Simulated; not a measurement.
# Rh: sliding across a plane

This session takes Rh and sets out to slide the crystal rigidly across a (1 1 1) plane.

Program: an electronic-structure code. Level of theory: DFT PBE, scalar-relativistic, plane waves, PAW. These are calculated values, not measurements.

2 further runs of the same task are left out: 2 set aside as unsound or not needed. Runs told in other sessions of the task aren't counted.

## (1) The system as given

The structure is cubic, space group Fm-3m (No. 225). Conventional cell: a = 3.830 Å, b = 3.830 Å, c = 3.830 Å, α = 90.00°, β = 90.00°, γ = 90.00°. Rh (site symmetry m-3m) is surrounded by 12 Rh at 2.71 Å.

Structure file:

```
Rh
1.0
     1.91497   -1.91497    0.00000
     1.91497    0.00000   -1.91497
     7.65986    7.65986    7.65986
Rh
6
Direct
  0.66667 0.66667 0.16667
  0.00000 0.00000 0.00000
  0.33333 0.33333 0.33333
  0.66667 0.66667 0.66667
  0.00000 0.00000 0.50000
  0.33333 0.33333 0.83333
```

It is built from the cell relaxed beforehand with the same method (14.04 Å³/atom).

## (2) The reference: the undisturbed cell on the scan's mesh

The input, input.yaml:

```yaml
crystal:
  lattice:
    - [1.9149654119, -1.9149654119, 0.0]
    - [1.9149654119, 0.0, -1.9149654119]
    - [7.6598616477, 7.6598616477, 7.6598616477]
  atoms:
    - { symbol: Rh, position: [0.6666666667, 0.6666666667, 0.1666666667] }
    - { symbol: Rh, position: [0.0, 0.0, 0.0] }
    - { symbol: Rh, position: [0.3333333333, 0.3333333333, 0.3333333333] }
    - { symbol: Rh, position: [0.6666666667, 0.6666666667, 0.6666666667] }
    - { symbol: Rh, position: [0.0, 0.0, 0.5] }
    - { symbol: Rh, position: [0.3333333333, 0.3333333333, 0.8333333333] }
basis:
  ecutwfc: 420
kpoints:
  mp_grid: { grid: [25, 25, 5] }
hamiltonian:
  xc: pbe
scf:
  occupations: { method: gaussian, width: 0.15 }
output:
  forces: true
  stress: true
  eigenvalues: true
  write_density: true
  write_potential: true
  elf: true
  volumetric_format: npy
```

The run is started by

```sh
$ dft run input.yaml --threads 2 --pin off --max-ram 5120MiB --backend cpu --events-out ev --progress --plain --runs-dir out
```

Output:

```text
Warning: RAYON_NUM_THREADS=2 ignored (pool sized by the plan → 2); use --threads N
Engine: dft, x86_64-unknown-linux-gnu
Pseudopotentials: kind: paw
Pseudopotential: Rh, paw, valence charge 17, recommended cutoff 420 eV (normal), Rh.paw
Functional definition: PBE
  parameter kappa = 0.804
  parameter beta = 0.06672455060314922
  exchange = pbe_x(kappa = kappa, mu = beta*pi^2/3)
  correlation = pbe_c(beta = beta)
Crystal: 6 atoms, lattice volume = 84.268 Å³
Basis set: ecut = 420 eV, 1671 PW (Γ), exchange–correlation on 40×40×180 points (8 copies of the dense FFT grid, shifted against one another)
Bands: 62, of which v1, the nominal top of the filled ones, is band 51 counted from 1 (50 counted from 0)
Symmetry: 72 space group operations
Space group: Fm-3m (ITA 225), of the structure as read, at distance tolerance 4.4e-5 Å
k-points: 299 of 3125
Non-local potential: Rh, projectors of the file, l = 0: 3, l = 1: 2, l = 2: 2, l = 3: 1
PAW form: soft (Blöchl's): semilocal exchange-correlation on the pseudo side does not see the compensation charge
PAW one-centre angular grid: Rh, 590 points (default); XC on 64 Gauss nodes
Initial density: superposition of atomic densities (neutral atoms: chi_scale 0, normalization atom), corrected by the library's trained network
Initial wavefunctions: pseudopotential atomic-orbital guess
Functional: x = pbe(κ = 0.804, μ = 0.2195149727645171), c = pbe(β = 0.06672455060314922)
SCF iter   1: F=—  HF=-38417.375500 eV  |F-HF|=—  |Δ(HF+E_count)|=         —  Δρ=2.74e-3  dr2=1.80e-3  ethr=1.77e-3  ⟨swp⟩=5.6  Hψ=59681  notcnv=0  defer=73
preconditioner: auto → Kerker (q_TF=auto, 2.817 Å⁻¹)  [metal: Δε(μ)=0.001 eV  Ē_g=6.670 eV  σ=0.150 eV  W_gap=0.00  n_scr=28 (ndim 8)  ℏωp=29.7 eV  f_vac=0.000  D(μ)=8.17/eV (n_scr^D=94)]
SCF iter   2: F=—  HF=-38417.379301 eV  |F-HF|=—  |Δ(HF+E_count)|=   3.80e-3  Δρ=1.49e-3  dr2=4.32e-4  ethr=1.76e-6  ⟨swp⟩=2.8  Hψ=37842  notcnv=0  defer=74
SCF iter   3: F=—  HF=-38417.379747 eV  |F-HF|=—  |Δ(HF+E_count)|=   4.46e-4  Δρ=3.05e-4  dr2=4.05e-5  ethr=4.24e-7  ⟨swp⟩=2.0  Hψ=25424  notcnv=0  defer=74
SCF iter   4: F=—  HF=-38417.379639 eV  |F-HF|=—  |Δ(HF+E_count)|=   1.08e-4  Δρ=6.95e-5  dr2=2.41e-6  ethr=3.97e-8  ⟨swp⟩=2.1  Hψ=24372  notcnv=0  defer=74
iter 5 did not close the SCF: its close was put off for the readings that it lacked (scf_convergence_deferred on its scf_iter line)
SCF iter   5: F=-38417.379639 eV  HF=-38417.379639 eV  |F-HF|=1.79e-8  |Δ(HF+E_count)|=   1.56e-7  Δρ=1.21e-5  dr2=7.51e-8  ethr=2.36e-9  ⟨swp⟩=2.0  Hψ=25633  notcnv=0  defer=74
SCF iter   6: F=-38417.379639 eV  HF=-38417.379639 eV  |F-HF|=3.49e-9  |Δ(HF+E_count)|=   2.54e-8  Δρ=3.59e-6  dr2=7.47e-9  ethr=7.36e-11  ⟨swp⟩=8.6  Hψ=104993  notcnv=0
SCF 1 converged in 6 iterations: F = -38417.379639 eV  dr2 = 7.47e-9
SCF converged after 6 iterations
Free energy (F): -38417.379639 eV
Harris-Foulkes:  -38417.379639 eV  (|F-HF|=3.49e-9)
Internal energy: -38417.287821 eV  (E = F + TS)
E sigma→0 (E₀):  -38417.333730 eV
Entropy (-TS):   -0.091818 eV (-15.303 meV/atom)
Fermi energy:    21.785334 eV
--- Per-component energies (eV) ---
  E_band       = -564.827452
  E_kinetic    = 3436.911790
  E_local      = -9536.090474  (includes V_loc(G=0)·N_el)
  E_nonlocal   = 2127.209067
  E_hartree    = 3351.769490
  E_xc         = -1330.600369
  E_vxc        = -1670.336891  (∫ρ·V_xc dr)
  E_paw        = -21521.137374  (= ΣΔE_a)
  E_vpaw       = -1626.074451  (= ΣTr[D̂ρ^β])
  E_aug_tail   = 0.005306  (compensation charges beyond the density's cutoff)
  E_ewald      = -14945.355257
  E_smearing   = -0.091818  (= −TS)
  E_closure    = 0.000000  (closes the sum)
  Σ components = -38417.379639   (vs F -38417.379639, Δ=0.00e0)
--- Forces (eV/Å), atoms counted from 1 ---
  atom   1  Rh    -0.00000000    -0.00000000    -0.00000000
  atom   2  Rh    -0.00000000    -0.00000000     0.00000000
  atom   3  Rh    -0.00000000    -0.00000000    -0.00000000
  atom   4  Rh    -0.00000000    -0.00000000    -0.00000000
  atom   5  Rh    -0.00000000    -0.00000000    -0.00000000
  atom   6  Rh    -0.00000000    -0.00000000     0.00000000
  max |Σ_I F_I| component: 5.30e-28 eV/Å
--- Stress (GPa, compression-positive) ---
        0.095541      -0.003665      -0.003665
       -0.003665       0.095541      -0.003665
       -0.003665      -0.003665       0.095541
  P = ⅓ Tr σ = 0.0955 GPa (0.955 kbar)
--- Band table (eV; the first three rows and the last of 299) ---
  k-point 0: bands = ["-57.0286", "-57.0029", "-57.0029", "-56.9514", "-56.9514", "-56.9255", "-25.2047", "-25.0383", "-25.0383", "-24.6976", "-24.6976", "-24.6181", "-24.6181", "-24.5946", "-24.5946", "-24.5946", "-24.5946", "-24.5472", "-24.5472", "-24.5472", "-24.5472", "-24.5234", "-24.5234", "-24.5232", "13.9792", "14.9749", "14.9749", "15.8407", "15.9889", "15.9889", "18.4896", "18.4896", "18.7322", "18.7322", "18.8067", "18.8067", "18.8069", "18.9847", "18.9847", "18.9847", "18.9847", "19.1177", "19.1177", "19.1177", "19.1177", "19.8646", "19.8646", "20.7262", "20.7262", "20.7262", "20.7262", "20.8238", "20.8238", "21.5603", "21.5603", "21.5603", "21.5603", "22.3360", "22.3360", "22.5396", "30.2074", "33.9926"]
  k-point 1: bands = ["-57.0274", "-57.0116", "-56.9931", "-56.9613", "-56.9427", "-56.9266", "-25.1974", "-25.0948", "-24.9741", "-24.7635", "-24.6389", "-24.6171", "-24.6171", "-24.6026", "-24.6026", "-24.5856", "-24.5856", "-24.5563", "-24.5563", "-24.5392", "-24.5392", "-24.5308", "-24.5245", "-24.5245", "14.0235", "14.6461", "15.3185", "15.8510", "15.9632", "15.9648", "18.4762", "18.5606", "18.7440", "18.7440", "18.7872", "18.8242", "18.8242", "18.9041", "18.9041", "19.0377", "19.0377", "19.0656", "19.0656", "19.1674", "19.1674", "19.2745", "20.5453", "20.7247", "20.7247", "20.7805", "20.7805", "20.8139", "20.8139", "21.3136", "21.3136", "21.8026", "21.8026", "22.2983", "22.2983", "22.3627", "30.4300", "32.9148"]
  k-point 2: bands = ["-57.0241", "-57.0188", "-56.9826", "-56.9718", "-56.9354", "-56.9300", "-25.1761", "-25.1414", "-24.9048", "-24.8337", "-24.6140", "-24.6140", "-24.6091", "-24.6091", "-24.5901", "-24.5759", "-24.5759", "-24.5660", "-24.5660", "-24.5535", "-24.5325", "-24.5325", "-24.5275", "-24.5275", "14.1543", "14.3658", "15.6277", "15.8499", "15.8801", "15.9218", "18.5733", "18.6501", "18.7315", "18.7784", "18.7784", "18.8331", "18.8331", "18.8335", "18.8743", "18.8743", "18.9499", "18.9499", "19.1334", "19.1334", "19.1720", "19.1720", "20.7523", "20.7523", "20.7871", "20.7871", "20.9020", "20.9020", "21.0861", "21.0861", "21.2488", "21.8915", "22.0187", "22.0187", "22.1891", "22.1891", "31.0367", "31.9026"]
  k-point 298: bands = ["-56.9025", "-56.9023", "-56.9005", "-56.9000", "-56.8982", "-56.8979", "-25.0566", "-25.0467", "-25.0442", "-25.0305", "-25.0230", "-25.0087", "-24.9538", "-24.9316", "-24.9183", "-24.9137", "-24.8952", "-24.8912", "-24.7180", "-24.7078", "-24.7033", "-24.6976", "-24.6951", "-24.6861", "16.8903", "16.9548", "16.9961", "17.0674", "17.1324", "17.2347", "17.6486", "17.6765", "17.6840", "17.6882", "17.6898", "17.8325", "18.6461", "18.6609", "18.6826", "18.8369", "18.8771", "18.9968", "20.3619", "20.3909", "20.4331", "20.5035", "20.5696", "20.6178", "21.7851", "21.9550", "21.9980", "22.0018", "22.1149", "22.1469", "27.8216", "27.9603", "28.6328", "28.6340", "28.8184", "29.0032", "30.1720", "30.4235"]
```

It took 36 s on 2 threads of Oxide Virtual Turin-like (Zen 5), shared host; peak memory 1.2 GiB.

Density in a lattice plane of the grid's cell (edges 2.71 and 13.27 Å, at 0.000 of the third edge), which holds Rh.

Ten even steps from ' ' (0.16 e/Å³) to '@' (15.12 e/Å³):
```
::..      ..
            
      ..    
            
            
            
      ..    
            
::..      ..
@@++      ++
::..      ..
            
      ..    
            
            
            
      ..    
            
::..      ..
@@++      ++
```
Columns run along the first of these edges and rows up along the second, over one cell in 6 and 20 even steps from the bottom left corner. Atoms in the plane (fractional): Rh at (0.00, 0.00), Rh at (1.00, 0.50).

ELF in the same plane.

Ten even steps from '0' (0.18) to '9' (0.77):
```
640104
110001
102420
001210
001110
001210
102420
010001
640104
992129
640104
010001
102420
001210
001110
001210
102420
110001
640104
992129
```
Columns run along the first of these edges and rows up along the second, over one cell in 6 and 20 even steps from the bottom left corner. Atoms in the plane (fractional): Rh at (0.00, 0.00), Rh at (1.00, 0.50).

Both are smooth fields of the valence electrons: close to the nuclei they are not physical.

The cell is repeated 6 times, 6 atoms in all. The reference gives a free energy of -38417.3796 eV, pressure 0.10 GPa, largest force 0.000 eV/Å and gap on the mesh none (metal).

## (3) The scan: sliding across a plane

The cut lies on the cell's a–b face, a (1 1 1) plane of area 6.35 Å², between layers 2.21 Å apart (Rh below, Rh above); the cell is 13.3 Å thick. Vector c is tilted by f times 1·a + 0·b (length 2.708 Å) with the atoms' Cartesian places fixed: one unrelaxed fault per cell.

## (4) Point f = 0.200

The input, input.yaml:

```yaml
crystal:
  lattice:
    - [1.9149654119, -1.9149654119, 0.0]
    - [1.9149654119, 0.0, -1.9149654119]
    - [8.0428547301, 7.2768685653, 7.6598616477]
  atoms:
    - { symbol: Rh, position: [0.6500033333, 0.6666666667, 0.0833166667] }
    - { symbol: Rh, position: [-0.18333, 0.0, 0.91665] }
    - { symbol: Rh, position: [0.2833366667, 0.3333333333, 0.2499833333] }
    - { symbol: Rh, position: [0.5500033333, 0.6666666667, 0.5833166667] }
    - { symbol: Rh, position: [-0.08333, 0.0, 0.41665] }
    - { symbol: Rh, position: [0.1833366667, 0.3333333333, 0.7499833333] }
basis:
  ecutwfc: 420
kpoints:
  mp_grid: { grid: [25, 25, 5] }
hamiltonian:
  xc: pbe
scf:
  occupations: { method: gaussian, width: 0.15 }
output:
  forces: true
  stress: true
  eigenvalues: true
```

The run is started by

```sh
$ dft run input.yaml --threads 2 --pin off --max-ram 5120MiB --backend cpu --events-out ev --progress --plain --runs-dir out
```

Output, cut to the lines that bear on the results:

```text
Warning: RAYON_NUM_THREADS=2 ignored (pool sized by the plan → 2); use --threads N
[...]
[... 3 set-up lines as earlier in the session ...]
[...]
Crystal: 6 atoms, lattice volume = 84.268 Å³
Basis set: ecut = 420 eV, 1661 PW (Γ), exchange–correlation on 40×40×180 points (8 copies of the dense FFT grid, shifted against one another)
Bands: 62, of which v1, the nominal top of the filled ones, is band 51 counted from 1 (50 counted from 0)
Symmetry: 2 space group operations
Space group: P-1 (ITA 2), of the structure as read, at distance tolerance 4.4e-5 Å
k-points: 1563 of 3125
[...]
SCF iter   1: F=—  HF=-38417.157926 eV  |F-HF|=—  |Δ(HF+E_count)|=         —  Δρ=1.17e-2  dr2=1.20e0  ethr=1.77e-3  ⟨swp⟩=5.6  Hψ=315669  notcnv=0  defer=415
[...]
SCF iter   8: F=-38417.147876 eV  HF=-38417.147876 eV  |F-HF|=1.41e-8  |Δ(HF+E_count)|=   3.65e-9  Δρ=2.23e-6  dr2=1.55e-8  ethr=9.80e-11  ⟨swp⟩=3.0  Hψ=263598  notcnv=0
[...]
SCF converged after 8 iterations
Free energy (F): -38417.147876 eV
[...]
E sigma→0 (E₀):  -38417.100339 eV
Entropy (-TS):   -0.095075 eV (-15.846 meV/atom)
Fermi energy:    21.783223 eV
[...]
--- Forces (eV/Å), atoms counted from 1 ---
  atom   1  Rh    -0.11235509     0.70653393     0.78434257
  atom   2  Rh     0.11235509    -0.70653393    -0.78434257
  atom   3  Rh    -0.05139421     0.04428033    -0.00576966
  atom   4  Rh     0.03887929    -0.03017903    -0.00312165
  atom   5  Rh    -0.03887929     0.03017903     0.00312165
  atom   6  Rh     0.05139421    -0.04428033     0.00576966
[...]
--- Stress (GPa, compression-positive) ---
       -2.009061      -0.142615      -0.655312
       -0.142614       3.281271       3.490531
       -0.655311       3.490531       2.862397
  P = ⅓ Tr σ = 1.3782 GPa (13.782 kbar)
--- Band table (eV; the first three rows and the last of 1563) ---
[...]
```

Run time: 2.3 min. Hardware: 2 threads of Oxide Virtual Turin-like (Zen 5), shared host; peak memory 4.5 GiB.

## (5) At f = 0.400

The input, input.yaml:

```yaml
crystal:
  lattice:
    - [1.9149654119, -1.9149654119, 0.0]
    - [1.9149654119, 0.0, -1.9149654119]
    - [8.4258478125, 6.8938754829, 7.6598616477]
  atoms:
    - { symbol: Rh, position: [0.63334, 0.6666666667, 0.0833166667] }
    - { symbol: Rh, position: [-0.36666, 0.0, 0.91665] }
    - { symbol: Rh, position: [0.23334, 0.3333333333, 0.2499833333] }
    - { symbol: Rh, position: [0.43334, 0.6666666667, 0.5833166667] }
    - { symbol: Rh, position: [-0.16666, 0.0, 0.41665] }
    - { symbol: Rh, position: [0.03334, 0.3333333333, 0.7499833333] }
basis:
  ecutwfc: 420
kpoints:
  mp_grid: { grid: [25, 25, 5] }
hamiltonian:
  xc: pbe
scf:
  occupations: { method: gaussian, width: 0.15 }
output:
  forces: true
  stress: true
  eigenvalues: true
```

The run is started by

```sh
$ dft run input.yaml --threads 2 --pin off --max-ram 5120MiB --backend cpu --events-out ev --progress --plain --runs-dir out
```

Output, cut to the lines that bear on the results:

```text
[...]
SCF converged after 8 iterations
Free energy (F): -38416.863145 eV
[...]
E sigma→0 (E₀):  -38416.815099 eV
Entropy (-TS):   -0.096091 eV (-16.015 meV/atom)
Fermi energy:    21.787885 eV
[...]
--- Forces (eV/Å), atoms counted from 1 ---
  atom   1  Rh     0.61218475     0.89769916     1.70170539
  atom   2  Rh    -0.61218475    -0.89769916    -1.70170539
  atom   3  Rh    -0.03908084     0.03003228    -0.00749745
  atom   4  Rh     0.04074814     0.00286581    -0.05865866
  atom   5  Rh    -0.04074814    -0.00286581     0.05865866
  atom   6  Rh     0.03908084    -0.03003228     0.00749745
[...]
--- Stress (GPa, compression-positive) ---
       -0.145339       0.596981       2.170685
        0.596980       2.414674       3.976888
        2.170688       3.976889       7.150751
  P = ⅓ Tr σ = 3.1400 GPa (31.400 kbar)
--- Band table (eV; the first three rows and the last of 1563) ---
[...]
```

Wall time 2.8 min (2 threads of Oxide Virtual Turin-like (Zen 5), shared host); peak memory 4.5 GiB.

## (6) Point f = 0.100

The input, input.yaml:

```yaml
crystal:
  lattice:
    - [1.9149654119, -1.9149654119, 0.0]
    - [1.9149654119, 0.0, -1.9149654119]
    - [7.8513581889, 7.4683651065, 7.6598616477]
  atoms:
    - { symbol: Rh, position: [0.658335, 0.6666666667, 0.0833166667] }
    - { symbol: Rh, position: [-0.091665, 0.0, 0.91665] }
    - { symbol: Rh, position: [0.308335, 0.3333333333, 0.2499833333] }
    - { symbol: Rh, position: [0.608335, 0.6666666667, 0.5833166667] }
    - { symbol: Rh, position: [-0.041665, 0.0, 0.41665] }
    - { symbol: Rh, position: [0.258335, 0.3333333333, 0.7499833333] }
basis:
  ecutwfc: 420
kpoints:
  mp_grid: { grid: [25, 25, 5] }
hamiltonian:
  xc: pbe
scf:
  occupations: { method: gaussian, width: 0.15 }
output:
  forces: true
  stress: true
  eigenvalues: true
```

The run is started by

```sh
$ dft run input.yaml --threads 2 --pin off --max-ram 5120MiB --backend cpu --events-out ev --progress --plain --runs-dir out
```

Output, cut to the lines that bear on the results:

```text
Warning: RAYON_NUM_THREADS=2 ignored (pool sized by the plan → 2); use --threads N
[...]
[... 3 set-up lines as earlier in the session ...]
[...]
Crystal: 6 atoms, lattice volume = 84.268 Å³
Basis set: ecut = 420 eV, 1667 PW (Γ), exchange–correlation on 40×40×180 points (8 copies of the dense FFT grid, shifted against one another)
Bands: 62, of which v1, the nominal top of the filled ones, is band 51 counted from 1 (50 counted from 0)
[... 2 set-up lines as earlier in the session ...]
k-points: 1563 of 3125
[...]
SCF iter   1: F=—  HF=-38417.309150 eV  |F-HF|=—  |Δ(HF+E_count)|=         —  Δρ=4.66e-3  dr2=1.12e-1  ethr=1.77e-3  ⟨swp⟩=5.6  Hψ=313960  notcnv=0  defer=411
[...]
SCF iter   7: F=-38417.311861 eV  HF=-38417.311861 eV  |F-HF|=9.23e-9  |Δ(HF+E_count)|=   2.04e-9  Δρ=3.25e-6  dr2=1.33e-8  ethr=5.94e-11  ⟨swp⟩=2.0  Hψ=276655  notcnv=0
[...]
SCF converged after 7 iterations
Free energy (F): -38417.311861 eV
[...]
E sigma→0 (E₀):  -38417.265328 eV
Entropy (-TS):   -0.093066 eV (-15.511 meV/atom)
Fermi energy:    21.784412 eV
[...]
--- Forces (eV/Å), atoms counted from 1 ---
  atom   1  Rh    -0.21026174     0.38074121     0.22721120
  atom   2  Rh     0.21026174    -0.38074121    -0.22721120
  atom   3  Rh    -0.02852494     0.02463764    -0.00371312
  atom   4  Rh     0.02389982    -0.02066118    -0.00007254
  atom   5  Rh    -0.02389982     0.02066118     0.00007254
  atom   6  Rh     0.02852494    -0.02463764     0.00371312
[...]
--- Stress (GPa, compression-positive) ---
       -1.499447      -0.071115      -1.004220
       -0.071115       2.024873       1.802662
       -1.004220       1.802662       0.861937
  P = ⅓ Tr σ = 0.4625 GPa (4.625 kbar)
--- Band table (eV; the first three rows and the last of 1563) ---
[...]
```

Run time: 3 min. Hardware: 2 threads of Oxide Virtual Turin-like (Zen 5), shared host; peak memory 4.6 GiB.

## (7) f = 0.300

The input, input.yaml:

```yaml
crystal:
  lattice:
    - [1.9149654119, -1.9149654119, 0.0]
    - [1.9149654119, 0.0, -1.9149654119]
    - [8.2343512713, 7.0853720241, 7.6598616477]
  atoms:
    - { symbol: Rh, position: [0.6416716667, 0.6666666667, 0.0833166667] }
    - { symbol: Rh, position: [-0.274995, 0.0, 0.91665] }
    - { symbol: Rh, position: [0.2583383333, 0.3333333333, 0.2499833333] }
    - { symbol: Rh, position: [0.4916716667, 0.6666666667, 0.5833166667] }
    - { symbol: Rh, position: [-0.124995, 0.0, 0.41665] }
    - { symbol: Rh, position: [0.1083383333, 0.3333333333, 0.7499833333] }
basis:
  ecutwfc: 420
kpoints:
  mp_grid: { grid: [25, 25, 5] }
hamiltonian:
  xc: pbe
scf:
  occupations: { method: gaussian, width: 0.15 }
output:
  forces: true
  stress: true
  eigenvalues: true
```

The run is started by

```sh
$ dft run input.yaml --threads 2 --pin off --max-ram 5120MiB --backend cpu --events-out ev --progress --plain --runs-dir out
```

Output, cut to the lines that bear on the results:

```text
Warning: RAYON_NUM_THREADS=2 ignored (pool sized by the plan → 2); use --threads N
[...]
[... 3 set-up lines as earlier in the session ...]
[...]
Crystal: 6 atoms, lattice volume = 84.268 Å³
Basis set: ecut = 420 eV, 1665 PW (Γ), exchange–correlation on 40×40×180 points (8 copies of the dense FFT grid, shifted against one another)
Bands: 62, of which v1, the nominal top of the filled ones, is band 51 counted from 1 (50 counted from 0)
[... 2 set-up lines as earlier in the session ...]
k-points: 1563 of 3125
[...]
SCF iter   1: F=—  HF=-38417.008038 eV  |F-HF|=—  |Δ(HF+E_count)|=         —  Δρ=1.84e-2  dr2=3.19e0  ethr=1.77e-3  ⟨swp⟩=5.6  Hψ=317219  notcnv=0  defer=407
[...]
SCF iter   8: F=-38416.975044 eV  HF=-38416.975044 eV  |F-HF|=2.67e-8  |Δ(HF+E_count)|=   1.60e-8  Δρ=3.24e-6  dr2=3.04e-8  ethr=9.80e-11  ⟨swp⟩=7.0  Hψ=328368  notcnv=0
[...]
SCF converged after 8 iterations
Free energy (F): -38416.975044 eV
[...]
E sigma→0 (E₀):  -38416.926720 eV
Entropy (-TS):   -0.096649 eV (-16.108 meV/atom)
Fermi energy:    21.784821 eV
[...]
--- Forces (eV/Å), atoms counted from 1 ---
  atom   1  Rh     0.23552140     0.86645254     1.35941070
  atom   2  Rh    -0.23552140    -0.86645254    -1.35941070
  atom   3  Rh    -0.05899795     0.05051856    -0.00797189
  atom   4  Rh     0.04393440    -0.02388212    -0.02435917
  atom   5  Rh    -0.04393440     0.02388212     0.02435917
  atom   6  Rh     0.05899795    -0.05051856     0.00797189
[...]
--- Stress (GPa, compression-positive) ---
       -1.421694       0.100454       0.686619
        0.100455       3.359470       4.229307
        0.686622       4.229309       5.289189
  P = ⅓ Tr σ = 2.4090 GPa (24.090 kbar)
--- Band table (eV; the first three rows and the last of 1563) ---
[...]
```

Run time: 2.7 min. Hardware: 2 threads of Oxide Virtual Turin-like (Zen 5), shared host; peak memory 4.6 GiB.

## (8) The scan collected

The scan, with free energies counted from the undisturbed cell:

```
    f  γ (mJ/m²)  shear traction (GPa)
0.000          0                   0.0
0.100        171                  12.0
0.200        585                  17.1
0.300       1021                  14.0
0.400       1303                   6.8
```

Not run, since symmetry makes them alike: 0.600 repeats 0.400, 0.800 repeats 0.200. Energy, pressure and gap are the same there.

## (9) Summary of results

| quantity | value |
| --- | --- |
| highest fault energy sampled | 1303 mJ/m² at f = 0.400 |
| largest shear traction sampled | 17.1 GPa |

What this shows: The highest point computed is 1303 mJ/m², at f = 0.400; the true top can lie between points. Nothing is relaxed, so these energies are upper bounds; letting the layers move apart would lower them.
